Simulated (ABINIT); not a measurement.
The system is MoPd.

```
CELL_PARAMETERS angstrom
2.79390 0.00000 0.00000
-1.39695 2.41958 0.00000
0.00000 0.00000 4.56637
ATOMIC_POSITIONS crystal
Pd 0.33333 0.66667 0.00000
Mo 0.66667 0.33333 0.50000
```

The cell comes from a database or a generator and needn't be the stable form of this composition.

- Program: ABINIT 10.8.3 (patched build)
- Task: relaxation of cell and atoms
- Functional: LDA
- Potentials or basis: JTH PAW LDA v2.0
- Cutoff: 599 eV
- k mesh: 11 × 11 × 6
- Occupations: fermi-dirac, width 0.05 eV
- Spin: no spin polarisation

At the start: pressure -15.3 GPa; volume 15.43 Å³/atom.

Question: Where does the relaxation end?

Answer: Over 5 steps the energy falls by 50.6 meV/atom and the volume is 14.44 Å³/atom (-6.5 %); space group P-6m2 (No. 187, to 0.05 Å).

The path:
```tsv
step	energy change (eV)	largest force (eV/Å)	pressure (GPa)	volume (Å³)
1	0.0000	0.0000	-15.31	30.87
2	-0.0921	0.0000	-4.96	29.45
3	-0.1011	0.0000	0.46	28.82
4	-0.1011	0.0000	-0.01	28.87
5	-0.1011	0.0000	0.00	28.87
```

Final structure:
```
Pd Mo
1.0
     2.73276    0.00000    0.00000
    -1.36638    2.36664    0.00000
     0.00000    0.00000    4.46442
Pd Mo
1 1
Cartesian
  0.0000 1.5778 0.0000
  1.3664 0.7889 2.2322
```

Cost: the LDA cell relaxation behind this (2 atoms in its input) took 4.2 min of wall time on one thread of Intel Xeon 6975P-C (Granite Rapids). Launch command: `abinit run.abi > log 2>&1`. The host was shared with other jobs, which can slow a run.
